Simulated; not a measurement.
# C₅H₁₁NO: single points with varied inputs

Aim: run C₅H₁₁NO under a spread of inputs, and see what each costs and gives.

Method: the settings change from run to run; program: unnamed code, Gaussian basis.

## 1. The geometry

The geometry comes from an earlier relaxation with PBE0-D4 in a triple-zeta def2 set; it is a stationary point, not always the lowest conformer.

18 atoms, charge 0, spin multiplicity 1.

Atoms are counted from 1 here; the program's logs count them from 0.

Bond lengths: C1–C2 1.530 Å, C1–H8 1.093 Å, C1–H9 1.092 Å, C1–H10 1.093 Å, C2–C3 1.522 Å, C2–C4 1.530 Å, C2–C5 1.534 Å, C3–H11 1.090 Å, C3–H12 1.093 Å, C3–H13 1.091 Å, C4–H14 1.092 Å, C4–H15 1.093 Å, C4–H16 1.093 Å, C5–N6 1.357 Å, C5–O7 1.213 Å, N6–H17 1.002 Å, N6–H18 1.005 Å. Angles: C2–C1–H8 109.7°, C2–C1–H9 111.1°, C2–C1–H10 112.5°, H8–C1–H9 108.0°, H8–C1–H10 107.4°, H9–C1–H10 107.9°, C1–C2–C3 109.5°, C1–C2–C4 110.0°, C1–C2–C5 109.8°, C3–C2–C4 109.5°, C3–C2–C5 108.5°, C4–C2–C5 109.5°, C2–C3–H11 111.1°, C2–C3–H12 109.7°, C2–C3–H13 111.1°, H11–C3–H12 108.8°, H11–C3–H13 107.4°, H12–C3–H13 108.7° and more.

## 2. r2SCAN50/def2-TZVP

This run has charge -1, multiplicity 2, atoms shaken by 0.15 Å, D4 dispersion.

File in.yaml:

```yaml
crystal:
  periodic: [false, false, false]
  atoms:
    - {symbol: C, position_ang: [0.974037, 0.738079, 0.897460]}
    - {symbol: C, position_ang: [-0.076972, -0.160692, -0.124444]}
    - {symbol: C, position_ang: [1.398225, -1.025669, -1.050593]}
    - {symbol: C, position_ang: [-0.691488, -1.391388, 0.536947]}
    - {symbol: C, position_ang: [-0.256702, 0.956953, -0.869524]}
    - {symbol: N, position_ang: [-1.640516, 1.550418, -0.333701]}
    - {symbol: O, position_ang: [-0.220978, 0.609533, -2.142137]}
    - {symbol: H, position_ang: [1.594429, 0.110572, 1.911221]}
    - {symbol: H, position_ang: [1.508106, 1.514640, 0.420237]}
    - {symbol: H, position_ang: [0.425749, 1.448214, 1.768939]}
    - {symbol: H, position_ang: [0.683224, -1.846711, -1.467842]}
    - {symbol: H, position_ang: [1.782723, -1.493373, -0.070015]}
    - {symbol: H, position_ang: [2.050501, -0.449549, -1.259758]}
    - {symbol: H, position_ang: [-1.297359, -1.711752, 0.122479]}
    - {symbol: H, position_ang: [-0.113025, -1.526543, 1.324760]}
    - {symbol: H, position_ang: [-1.265858, -0.698424, 1.360333]}
    - {symbol: H, position_ang: [-1.887021, 1.721430, 0.380134]}
    - {symbol: H, position_ang: [-1.983481, 1.789670, -1.077209]}
basis:
  gaussian: {orbitals: def2-TZVP}
total_charge: -1
magnetization: {spin_polarized: true, initial_magnetization: 1}
hamiltonian: {xc: {name: r2SCAN50}, dispersion: d4}
```

The run is started by

```
> dft run in.yaml --threads 2 --pin off --events-out ev --progress --plain --max-ram 32768MiB --backend cuda --devices 0, --max-vram 18GiB
```

The program printed:

```text
Functional definition: r2SCAN50
  name "r2SCAN50"
  cite "Bursch, Neugebauer, Ehlert & Grimme, J. Chem. Phys. 156, 134105 (2022) doi:10.1063/5.0086040"
  cite "Furness, Kaplan, Ning, Perdew & Sun, J. Phys. Chem. Lett. 11, 8208 (2020) doi:10.1021/acs.jpclett.0c02405"
  cite "Furness, Kaplan, Ning, Perdew & Sun, J. Phys. Chem. Lett. 11, 9248 (2020) doi:10.1021/acs.jpclett.0c03077"
  parent r2scan
  parameter a = 0.5
  parameter k0 = 0.174
  parameter k1 = 0.065
  parameter a1 = 4.9479
  exchange = (1 - a)*r2scan_x(k0 = k0, k1 = k1, a1 = a1) + a*exact_x
  correlation = r2scan_c
1935 factors; their error is unknown
mean field evaluation 1: about -8873.7527 eV, gradient 4.6e1 eV
mean field evaluation 2: about -8874.9532 eV, gradient 4.3e1 eV
mean field evaluation 4: about -8882.4071 eV, gradient 3.4e0 eV
mean field evaluation 8: about -8882.4628 eV, gradient 1.3e-1 eV
mean field evaluation 16: about -8882.4920 eV, gradient 2.3e-3 eV
mean field -8882.49201326 eV, -326.4255607179 hartree, gradient 8.1e-5 eV, S^2 0.762473; 0 other end points of the search recorded, 0 dependent functions left out
reference -8882.49202216 eV, -326.4255610449 hartree; 29, 28 occupied and 254, 255 virtual orbitals, 1935 factors
Total energy: -8882.65412336 eV, -326.4315181543 hartree
```

Run time: 7 s. Hardware: 1 × H100 (card shared with other runs) with 2 threads of AMD EPYC 7R13, shared host; peak host memory 0.98 GiB.

⟨S²⟩ 0.762.

## 3. PBEsol/aug-cc-pVDZ

This run has atoms shaken by 0.08 Å.

File in.yaml:

```yaml
crystal:
  periodic: [false, false, false]
  atoms:
    - {symbol: C, position_ang: [0.870330, 0.536462, 0.983490]}
    - {symbol: C, position_ang: [0.228303, -0.116823, -0.000843]}
    - {symbol: C, position_ang: [1.265484, -0.985348, -0.774634]}
    - {symbol: C, position_ang: [-0.819701, -1.246340, 0.709580]}
    - {symbol: C, position_ang: [-0.540126, 0.647697, -1.157900]}
    - {symbol: N, position_ang: [-1.574192, 1.485283, -0.477561]}
    - {symbol: O, position_ang: [-0.334794, 0.772939, -2.181703]}
    - {symbol: H, position_ang: [1.544030, 0.042308, 1.628834]}
    - {symbol: H, position_ang: [1.602470, 1.238059, 0.530774]}
    - {symbol: H, position_ang: [0.162930, 1.419294, 1.824097]}
    - {symbol: H, position_ang: [0.747080, -1.646589, -1.544016]}
    - {symbol: H, position_ang: [1.816789, -1.657486, -0.013804]}
    - {symbol: H, position_ang: [1.857257, -0.228565, -1.183893]}
    - {symbol: H, position_ang: [-1.289156, -1.649206, 0.169107]}
    - {symbol: H, position_ang: [-0.346184, -1.719016, 1.232038]}
    - {symbol: H, position_ang: [-1.573928, -0.545460, 1.270053]}
    - {symbol: H, position_ang: [-1.652057, 1.563175, 0.519001]}
    - {symbol: H, position_ang: [-1.962257, 2.049876, -1.079062]}
basis:
  gaussian: {orbitals: aug-cc-pVDZ}
hamiltonian: {xc: {name: PBEsol}}
output: {forces: true}
```

The run is started by

```
> dft run in.yaml --threads 2 --pin off --events-out ev --progress --plain --max-ram 32768MiB --backend cpu
```

The program printed, shortened:

```text
Functional definition: PBEsol
  name "PBEsol"
  cite "Perdew et al., Phys. Rev. Lett. 100, 136406 (2008) doi:10.1103/PhysRevLett.100.136406"
  cite "Perdew, Burke & Ernzerhof, Phys. Rev. Lett. 77, 3865 (1996) doi:10.1103/PhysRevLett.77.3865"
  parent pbesol
[...]
2273 factors; their error is unknown
[...]
mean field -8847.58267703 eV, -325.1426662739 hartree, gradient 5.0e-5 eV, S^2 0.000000; 0 other end points of the search recorded, 0 dependent functions left out
[...]
reference -8847.58281503 eV, -325.1426713454 hartree; 28, 28 occupied and 232, 232 virtual orbitals, 2273 factors
Total energy: -8847.58281503 eV, -325.1426713454 hartree
Atom 0 at     0.870330     0.536462     0.983490 Å, force     1.017618     8.085439     5.156570 eV/Å
Atom 1 at     0.228303    -0.116823    -0.000843 Å, force    -4.693043    -7.447948    -4.535246 eV/Å
[...]
Atom 8 at     1.602470     1.238059     0.530774 Å, force     0.017178     0.618543    -0.090827 eV/Å
Atom 9 at     0.162930     1.419294     1.824097 Å, force     1.714124    -2.617858    -2.351682 eV/Å
Atom 10 at     0.747080    -1.646589    -1.544016 Å, force     0.622573     0.698654     0.506596 eV/Å
Atom 11 at     1.816789    -1.657486    -0.013804 Å, force    -0.375258     0.815279    -1.052587 eV/Å
Atom 12 at     1.857257    -0.228565    -1.183893 Å, force     2.032119     0.999772    -1.468356 eV/Å
Atom 13 at    -1.289156    -1.649206     0.169107 Å, force   -12.235652   -10.944129   -14.957054 eV/Å
Atom 14 at    -0.346184    -1.719016     1.232038 Å, force    10.063302    -9.984957    11.359664 eV/Å
Atom 15 at    -1.573928    -0.545460     1.270053 Å, force     1.147935    -1.238417    -0.330105 eV/Å
Atom 16 at    -1.652057     1.563175     0.519001 Å, force    -0.144278     0.147430     0.506279 eV/Å
Atom 17 at    -1.962257     2.049876    -1.079062 Å, force    -3.252854     4.537316    -3.894265 eV/Å
Dipole moment:     0.013035    -0.027620     0.372765 e Å
```

Run time: 9 s. Hardware: 2 threads of AMD EPYC 7R13, shared host; peak memory 0.47 GiB.

Largest force 25.422 eV/Å, dipole 1.80 D.

## 4. wPBEh/ANO-RCC-VTZP

File in.yaml:

```yaml
crystal:
  periodic: [false, false, false]
  atoms:
    - {symbol: C, position_ang: [0.917964, 0.700118, 0.996812]}
    - {symbol: C, position_ang: [0.192145, -0.181199, -0.022098]}
    - {symbol: C, position_ang: [1.208177, -1.019886, -0.784250]}
    - {symbol: C, position_ang: [-0.797412, -1.102965, 0.694443]}
    - {symbol: C, position_ang: [-0.562380, 0.700114, -1.026397]}
    - {symbol: N, position_ang: [-1.501028, 1.525791, -0.497778]}
    - {symbol: O, position_ang: [-0.348348, 0.671711, -2.220112]}
    - {symbol: H, position_ang: [1.508534, 0.074259, 1.670898]}
    - {symbol: H, position_ang: [1.597604, 1.396895, 0.500850]}
    - {symbol: H, position_ang: [0.228195, 1.283253, 1.612150]}
    - {symbol: H, position_ang: [0.718505, -1.650716, -1.526824]}
    - {symbol: H, position_ang: [1.755893, -1.658644, -0.086628]}
    - {symbol: H, position_ang: [1.921591, -0.387487, -1.313919]}
    - {symbol: H, position_ang: [-1.353669, -1.713681, -0.020386]}
    - {symbol: H, position_ang: [-0.255949, -1.775964, 1.364383]}
    - {symbol: H, position_ang: [-1.520502, -0.549401, 1.298594]}
    - {symbol: H, position_ang: [-1.692682, 1.569699, 0.484584]}
    - {symbol: H, position_ang: [-2.016639, 2.118093, -1.124302]}
basis:
  gaussian: {orbitals: ANO-RCC-VTZP}
hamiltonian: {xc: {name: wPBEh}}
```

The run is started by

```
> dft run in.yaml --threads 2 --pin off --events-out ev --progress --plain --max-ram 32768MiB --backend cuda --devices 0, --max-vram 18GiB
```

The program printed, shortened:

```text
Functional definition: wPBEh
  name "wPBEh"
  cite "Heyd, Scuseria & Ernzerhof, J. Chem. Phys. 118, 8207 (2003) doi:10.1063/1.1564060"
  cite "Krukau, Vydrov, Izmaylov & Scuseria, J. Chem. Phys. 125, 224106 (2006) doi:10.1063/1.2404663"
  cite "Heyd & Scuseria, J. Chem. Phys. 120, 7274 (2004) doi:10.1063/1.1668634"
  cite "Ernzerhof & Perdew, J. Chem. Phys. 109, 3313 (1998) doi:10.1063/1.476928"
  cite "Perdew, Burke & Ernzerhof, Phys. Rev. Lett. 77, 3865 (1996) doi:10.1103/PhysRevLett.77.3865"
  parent pbe
[...]
2209 factors; their error is unknown
177 factors; integrals over basis functions are off by at most 5.5e-7 eV
[...]
mean field -8900.90882035 eV, -327.1023658952 hartree, gradient 4.0e-5 eV, S^2 0.000000; 0 other end points of the search recorded, 0 dependent functions left out
reference -8900.90889310 eV, -327.1023685686 hartree; 28, 28 occupied and 336, 336 virtual orbitals, 2209 factors
Total energy: -8900.90889310 eV, -327.1023685686 hartree
Relativity: scalar
```

Run time: 7.5 s. Hardware: 1 × H100 (card shared with other runs) with 2 threads of AMD EPYC 7R13, shared host; peak host memory 1.2 GiB.

## 5. RPBE/def2-mTZVPP

This run has D3(BJ) dispersion, relativity set to none.

in.yaml, as its differences from that of step 4:

```diff
@@ -22,3 +22,4 @@
 basis:
-  gaussian: {orbitals: ANO-RCC-VTZP}
-hamiltonian: {xc: {name: wPBEh}}
+  gaussian: {orbitals: def2-mTZVPP}
+hamiltonian: {xc: {name: RPBE}, dispersion: d3bj, pseudopotentials: {relativity: none}}
+output: {forces: true}
```

The run is started by

```
> dft run in.yaml --threads 2 --pin off --events-out ev --progress --plain --max-ram 32768MiB --backend cpu
```

The program printed, shortened:

```text
Functional definition: RPBE
  name "RPBE"
  cite "Hammer, Hansen & Nørskov, Phys. Rev. B 59, 7413 (1999) doi:10.1103/PhysRevB.59.7413"
  cite "Perdew, Burke & Ernzerhof, Phys. Rev. Lett. 77, 3865 (1996) doi:10.1103/PhysRevLett.77.3865"
[...]
1863 factors; their error is unknown
[...]
mean field -8905.49421315 eV, -327.2708759723 hartree, gradient 2.6e-5 eV, S^2 0.000000; 0 other end points of the search recorded, 0 dependent functions left out
[...]
reference -8905.49425150 eV, -327.2708773818 hartree; 28, 28 occupied and 170, 170 virtual orbitals, 1863 factors
Total energy: -8907.39092068 eV, -327.3405786885 hartree
Atom 0 at     0.917964     0.700118     0.996812 Å, force     0.044933     0.047279     0.084059 eV/Å
Atom 1 at     0.192145    -0.181199    -0.022098 Å, force    -0.014377     0.005211     0.065843 eV/Å
[...]
Atom 8 at     1.597604     1.396895     0.500850 Å, force     0.147556     0.153275    -0.131117 eV/Å
Atom 9 at     0.228195     1.283253     1.612150 Å, force    -0.167209     0.121471     0.126587 eV/Å
Atom 10 at     0.718505    -1.650716    -1.526824 Å, force    -0.123258    -0.136332    -0.161980 eV/Å
Atom 11 at     1.755893    -1.658644    -0.086628 Å, force     0.113847    -0.136377     0.164991 eV/Å
Atom 12 at     1.921591    -0.387487    -1.313919 Å, force     0.152478     0.154721    -0.113680 eV/Å
Atom 13 at    -1.353669    -1.713681    -0.020386 Å, force    -0.119025    -0.128566    -0.178521 eV/Å
Atom 14 at    -0.255949    -1.775964     1.364383 Å, force     0.132416    -0.153413     0.153924 eV/Å
Atom 15 at    -1.520502    -0.549401     1.298594 Å, force    -0.152346     0.139008     0.127915 eV/Å
Atom 16 at    -1.692682     1.569699     0.484584 Å, force    -0.099503     0.034657     0.423862 eV/Å
Atom 17 at    -2.016639     2.118093    -1.124302 Å, force    -0.231065     0.258480    -0.233869 eV/Å
Dipole moment:    -0.234028     0.125797     0.676788 e Å
```

Wall time 4.2 s (2 threads of AMD EPYC 7R13, shared host); peak memory 0.31 GiB.

Largest force 1.615 eV/Å, dipole 3.49 D.

(Part 1 of 2 ends here.)
